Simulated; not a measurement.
# CH4AlClFNO: single points with varied inputs

Aim: run CH4AlClFNO under a spread of inputs, and see what each costs and gives.

The runs use an electronic-structure code, Gaussian basis; the settings change from run to run.

## 1. The molecule

The geometry comes from an earlier relaxation with PBE0-D4 in a triple-zeta def2 set; it is a stationary point, not always the lowest conformer.

10 atoms, charge 0, spin multiplicity 1.

Atoms are counted from 1 here; the program's logs count them from 0.

Bond lengths: N1–C2 1.288 Å, N1–H7 1.020 Å, N1–H8 1.013 Å, C2–F4 1.309 Å, C2–Al5 2.099 Å, O3–Al5 1.712 Å, O3–H9 0.954 Å, Al5–Cl6 2.188 Å, Al5–H10 1.586 Å. Angles: C2–N1–H7 115.3°, C2–N1–H8 123.3°, H7–N1–H8 121.4°, N1–C2–F4 112.9°, N1–C2–Al5 121.6°, F4–C2–Al5 125.4°, Al5–O3–H9 123.1°, C2–Al5–O3 100.0°, C2–Al5–Cl6 93.4°, C2–Al5–H10 109.1°, O3–Al5–Cl6 114.7°, O3–Al5–H10 121.5°, Cl6–Al5–H10 113.0°.

## 2. CAM-B3LYP/aug-pcseg-2

This run has atoms shaken by 0.03 Å, relativity set to scalar.

in.yaml

```yaml
crystal:
  periodic: [false, false, false]
  atoms:
    - {symbol: N, position_ang: [-0.835996, -1.610931, 0.235136]}
    - {symbol: C, position_ang: [0.093574, -0.867072, -0.385201]}
    - {symbol: O, position_ang: [1.634063, 1.395116, 0.590552]}
    - {symbol: F, position_ang: [0.885427, -1.659037, -1.065184]}
    - {symbol: Al, position_ang: [0.152907, 1.179948, -0.201827]}
    - {symbol: Cl, position_ang: [-1.586958, 1.313811, 1.023104]}
    - {symbol: H, position_ang: [-1.493547, -1.027062, 0.795937]}
    - {symbol: H, position_ang: [-0.894127, -2.613444, 0.165480]}
    - {symbol: H, position_ang: [2.206909, 2.050681, 0.485880]}
    - {symbol: H, position_ang: [-0.064996, 1.794920, -1.632933]}
basis:
  gaussian: {orbitals: aug-pcseg-2}
hamiltonian: {xc: {name: CAM-B3LYP}, pseudopotentials: {relativity: scalar}}
```

The run is started by

```console
> dft run in.yaml --threads 4 --pin off --events-out ev --progress --plain --max-ram 10444MiB
```

Log:

```text
Functional definition: CAM-B3LYP
  name "CAM-B3LYP"
  cite "Yanai, Tew & Handy, Chem. Phys. Lett. 393, 51 (2004) doi:10.1016/j.cplett.2004.06.011"
  cite "Iikura, Tsuneda, Yanai & Hirao, J. Chem. Phys. 115, 3540 (2001) doi:10.1063/1.1383587"
  cite "Becke, Phys. Rev. A 38, 3098 (1988) doi:10.1103/PhysRevA.38.3098"
  cite "Lee, Yang & Parr, Phys. Rev. B 37, 785 (1988) doi:10.1103/PhysRevB.37.785"
  cite "Vosko, Wilk & Nusair, Can. J. Phys. 58, 1200 (1980) doi:10.1139/p80-159"
  parameter alpha = 0.19
  parameter beta = 0.46
  parameter omega = 0.33/bohr
  parameter ac = 0.81
  # Exact exchange under (alpha + beta erf(omega r))/r, Becke's under what is left of 1/r.
  exchange = (1 - alpha - beta)*b88_x + beta*b88_x_sr(omega) + alpha*exact_x + beta*exact_x_lr(omega)
  correlation = (1 - ac)*vwn5_c + ac*lyp_c
1685 factors; their error is unknown
711 factors; integrals over basis functions are off by at most 3.2e-5 eV
mean field evaluation 1: about -26521.9366 eV, gradient 7.4e1 eV
mean field evaluation 2: about -26513.9336 eV, gradient 9.9e1 eV
mean field evaluation 4: about -26530.8534 eV, gradient 3.5e0 eV
mean field evaluation 8: about -26530.8746 eV, gradient 5.2e-2 eV
mean field evaluation 16: about -26530.9427 eV, gradient 7.6e-5 eV
mean field -26530.94272049 eV, -974.9941616592 hartree, gradient 7.6e-5 eV, S^2 0.000000; 0 other end points of the search recorded, 0 dependent functions left out
reference -26530.94288447 eV, -974.9941676854 hartree; 32, 32 occupied and 344, 344 virtual orbitals, 1685 factors
Total energy: -26530.94288447 eV, -974.9941676854 hartree
Relativity: scalar
```

It took 11 s on 4 threads, shared host; peak memory 1.6 GiB.

## 3. revPBE0/def2-mTZVP

Options: charge +1, multiplicity 2, D3(BJ) dispersion.

in.yaml

```yaml
crystal:
  periodic: [false, false, false]
  atoms:
    - {symbol: N, position_ang: [-0.824481, -1.597241, 0.240157]}
    - {symbol: C, position_ang: [0.061598, -0.908530, -0.392881]}
    - {symbol: O, position_ang: [1.655477, 1.349206, 0.577847]}
    - {symbol: F, position_ang: [0.870826, -1.651097, -1.105897]}
    - {symbol: Al, position_ang: [0.154996, 1.182425, -0.228627]}
    - {symbol: Cl, position_ang: [-1.599103, 1.288598, 1.075403]}
    - {symbol: H, position_ang: [-1.474855, -1.053682, 0.808008]}
    - {symbol: H, position_ang: [-0.879429, -2.607883, 0.196174]}
    - {symbol: H, position_ang: [2.212249, 2.119041, 0.488381]}
    - {symbol: H, position_ang: [-0.094179, 1.827962, -1.655564]}
basis:
  gaussian: {orbitals: def2-mTZVP}
total_charge: 1
magnetization: {spin_polarized: true, initial_magnetization: 1}
hamiltonian: {xc: {name: revPBE0}, dispersion: d3bj}
output: {forces: true}
```

Same command.

Log, shortened:

```text
Functional definition: revPBE0
  name "revPBE0"
  cite "Zhang & Yang, Phys. Rev. Lett. 80, 890 (1998) doi:10.1103/PhysRevLett.80.890"
  cite "Adamo & Barone, J. Chem. Phys. 110, 6158 (1999) doi:10.1063/1.478522"
  cite "Perdew, Burke & Ernzerhof, Phys. Rev. Lett. 77, 3865 (1996) doi:10.1103/PhysRevLett.77.3865"
[...]
1211 factors; integrals over basis functions are off by at most 1.1e-3 eV
[...]
mean field -26464.54972282 eV, -972.5542639974 hartree, gradient 2.9e-7 eV, S^2 0.761620; 4 other end points of the search recorded, 0 dependent functions left out
[...]
reference -26464.54976227 eV, -972.5542654472 hartree; 32, 31 occupied and 105, 106 virtual orbitals, 1211 factors
Total energy: -26465.02261101 eV, -972.5716423179 hartree
Atom 0 at    -0.824481    -1.597241     0.240157 Å, force    -0.055157     0.710373     0.165748 eV/Å
Atom 1 at     0.061598    -0.908530    -0.392881 Å, force     0.026440    -0.624480    -0.436070 eV/Å
Atom 2 at     1.655477     1.349206     0.577847 Å, force    -0.355315     0.227525    -0.702034 eV/Å
Atom 3 at     0.870826    -1.651097    -1.105897 Å, force     0.060950     0.452979     0.051742 eV/Å
Atom 4 at     0.154996     1.182425    -0.228627 Å, force    -0.095129    -1.545399     1.892318 eV/Å
Atom 5 at    -1.599103     1.288598     1.075403 Å, force     0.120645     0.554719    -0.424537 eV/Å
Atom 6 at    -1.474855    -1.053682     0.808008 Å, force    -0.109017    -0.524051    -0.016310 eV/Å
Atom 7 at    -0.879429    -2.607883     0.196174 Å, force    -0.046955    -0.220575     0.038405 eV/Å
Atom 8 at     2.212249     2.119041     0.488381 Å, force     0.653553     0.384847     0.291682 eV/Å
Atom 9 at    -0.094179     1.827962    -1.655564 Å, force    -0.200014     0.584063    -0.860944 eV/Å
Dipole moment:    -0.089460    -0.227973    -0.307927 e Å
```

Wall time 14 s (4 threads, shared host); peak memory 0.52 GiB.

Largest force 2.445 eV/Å, ⟨S²⟩ 0.762.

## 4. BHLYP/cc-pVDZ

Set apart from the defaults: a grid of angular degree 11, D3(BJ) with three-body dispersion.

Edit in.yaml of step 3 so:

```diff
@@ -14,6 +14,4 @@
 basis:
-  gaussian: {orbitals: def2-mTZVP}
-total_charge: 1
-magnetization: {spin_polarized: true, initial_magnetization: 1}
-hamiltonian: {xc: {name: revPBE0}, dispersion: d3bj}
+  gaussian: {orbitals: cc-pVDZ, final_grid: {core_spheres: 5, valence_spheres: 4, degree: 11}}
+hamiltonian: {xc: {name: BHLYP}, dispersion: d3bjatm}
 output: {forces: true}
```

Same command.

Log, shortened:

```text
Functional definition: BHLYP
  name "BHLYP"
  cite "Becke, J. Chem. Phys. 98, 1372 (1993) doi:10.1063/1.464304"
  cite "Becke, Phys. Rev. A 38, 3098 (1988) doi:10.1103/PhysRevA.38.3098"
  cite "Lee, Yang & Parr, Phys. Rev. B 37, 785 (1988) doi:10.1103/PhysRevB.37.785"
[...]
1071 factors; integrals over basis functions are off by at most 1.3e-3 eV
[...]
mean field -26475.42701566 eV, -972.9539971367 hartree, gradient 8.2e-5 eV, S^2 0.000000; 0 other end points of the search recorded, 0 dependent functions left out
[...]
reference -26475.42725607 eV, -972.9540059714 hartree; 32, 32 occupied and 80, 80 virtual orbitals, 1071 factors
Total energy: -26475.75744345 eV, -972.9661401339 hartree
Atom 0 at    -0.824481    -1.597241     0.240157 Å, force    -0.008416     0.089334     0.046177 eV/Å
Atom 1 at     0.061598    -0.908530    -0.392881 Å, force    -0.027303    -0.280577     0.059525 eV/Å
Atom 2 at     1.655477     1.349206     0.577847 Å, force     0.500352     0.142807     0.253852 eV/Å
Atom 3 at     0.870826    -1.651097    -1.105897 Å, force    -0.096002     0.073739     0.028999 eV/Å
Atom 4 at     0.154996     1.182425    -0.228627 Å, force    -0.175835     0.025141    -0.563312 eV/Å
Atom 5 at    -1.599103     1.288598     1.075403 Å, force    -0.264794     0.102322     0.202578 eV/Å
Atom 6 at    -1.474855    -1.053682     0.808008 Å, force     0.069703    -0.142742    -0.085814 eV/Å
Atom 7 at    -0.879429    -2.607883     0.196174 Å, force     0.058869     0.116539    -0.047385 eV/Å
Atom 8 at     2.212249     2.119041     0.488381 Å, force    -0.058761    -0.084414     0.015974 eV/Å
Atom 9 at    -0.094179     1.827962    -1.655564 Å, force     0.002187    -0.042148     0.089406 eV/Å
Dipole moment:    -0.106079    -1.060927    -0.092114 e Å
```

Run time: 1.4 s. Hardware: 4 threads, shared host; peak memory 0.26 GiB.

Largest force 0.591 eV/Å, dipole 5.14 D.

## 5. wB97X-V/cc-pVTZ-DK

This run has the search for lower states set to light.

Edit in.yaml of step 4 so:

```diff
@@ -14,4 +14,5 @@
 basis:
-  gaussian: {orbitals: cc-pVDZ, final_grid: {core_spheres: 5, valence_spheres: 4, degree: 11}}
-hamiltonian: {xc: {name: BHLYP}, dispersion: d3bjatm}
+  gaussian: {orbitals: cc-pVTZ-DK}
+hamiltonian: {xc: {name: wB97X-V}}
+scf: {lower_state_search: light}
 output: {forces: true}
```

Same command.

Log, shortened:

```text
Functional definition: wB97X-V
  name "wB97X-V"
  cite "Mardirossian & Head-Gordon, Phys. Chem. Chem. Phys. 16, 9904 (2014) doi:10.1039/C3CP54374A"
  cite "Becke, J. Chem. Phys. 107, 8554 (1997) doi:10.1063/1.475007"
  cite "Vydrov & Van Voorhis, J. Chem. Phys. 133, 244103 (2010) doi:10.1063/1.3521275"
[...]
      + integral(e_c_pw_opposite_spin*poly(b97_u_opposite, cos0, cos1)) + vv10(b, c)
1470 factors; their error is unknown
306 factors; integrals over basis functions are off by at most 3.1e-5 eV
[...]
mean field -26532.71912106 eV, -975.0594431759 hartree, gradient 3.2e-5 eV, S^2 0.000000; 0 other end points of the search recorded, 0 dependent functions left out
[...]
reference -26532.71911883 eV, -975.0594430939 hartree; 32, 32 occupied and 212, 212 virtual orbitals, 1470 factors
Total energy: -26532.71911883 eV, -975.0594430939 hartree
Relativity: scalar
Atom 0 at    -0.824481    -1.597241     0.240157 Å, force    -0.232501    -0.130231     0.182000 eV/Å
Atom 1 at     0.061598    -0.908530    -0.392881 Å, force    -0.002331     0.221320    -0.001664 eV/Å
Atom 2 at     1.655477     1.349206     0.577847 Å, force     0.218054     0.021840     0.116794 eV/Å
Atom 3 at     0.870826    -1.651097    -1.105897 Å, force     0.189284    -0.175865    -0.157816 eV/Å
Atom 4 at     0.154996     1.182425    -0.228627 Å, force    -0.153176     0.066646    -0.190100 eV/Å
Atom 5 at    -1.599103     1.288598     1.075403 Å, force    -0.066587     0.034284     0.058782 eV/Å
Atom 6 at    -1.474855    -1.053682     0.808008 Å, force     0.008045    -0.065459    -0.011975 eV/Å
Atom 7 at    -0.879429    -2.607883     0.196174 Å, force     0.016395     0.003904    -0.010646 eV/Å
Atom 8 at     2.212249     2.119041     0.488381 Å, force     0.026663     0.015629     0.020088 eV/Å
Atom 9 at    -0.094179     1.827962    -1.655564 Å, force    -0.003848     0.007932    -0.005462 eV/Å
Dipole moment:    -0.099950    -1.069480    -0.067266 e Å
```

Wall time 11 s (4 threads, shared host); peak memory 0.96 GiB.

Largest force 0.323 eV/Å, dipole 5.17 D.

## 6. CCSD(T)/aug-cc-pVDZ

Set apart from the defaults: 4 DIIS vectors.

Edit in.yaml of step 5 so:

```diff
@@ -14,5 +14,4 @@
 basis:
-  gaussian: {orbitals: cc-pVTZ-DK}
-hamiltonian: {xc: {name: wB97X-V}}
-scf: {lower_state_search: light}
-output: {forces: true}
+  gaussian: {orbitals: aug-cc-pVDZ}
+hamiltonian: {xc: {name: HF}}
+correlation: {method: ccsd_t, diis_vectors: 4}
```

Launched as before.

Log, shortened:

```text
Functional definition: HF
  name "HF"
  cite "Fock, Z. Phys. 61, 126 (1930) doi:10.1007/BF01340294"
  parent pbe
[...]
1769 factors; integrals over basis functions are off by at most 8.0e-4 eV
[...]
mean field -26409.44422547 eV, -970.5291743218 hartree, gradient 2.0e-6 eV, S^2 0.000000; 0 other end points of the search recorded, 0 dependent functions left out
14 core orbitals not correlated: weight in the atoms' cores, before any rotation towards them, 1.000 or more for the frozen orbitals, at most 0.000 for the correlated occupied ones
reference -26409.44422547 eV, -970.5291743218 hartree; 18, 18 occupied and 150, 150 virtual orbitals, 1769 factors
second order -25.16555281 eV of doubles, -0.00000000 eV of singles
cycle   1  -25.55273409 eV  change   -3.9e-1 eV  update   1.2e-1
[...]
cycle  11  -26.29611402 eV  change   -2.5e-5 eV  update   1.1e-5
perturbative correction -0.81261871 eV, -0.0298631869 hartree
Total energy: -26436.55295821 eV, -971.5254018750 hartree
```

Run time: 43 s. Hardware: 4 threads, shared host; peak memory 2.2 GiB.

T1 0.015.

[end of part 1 of 2]
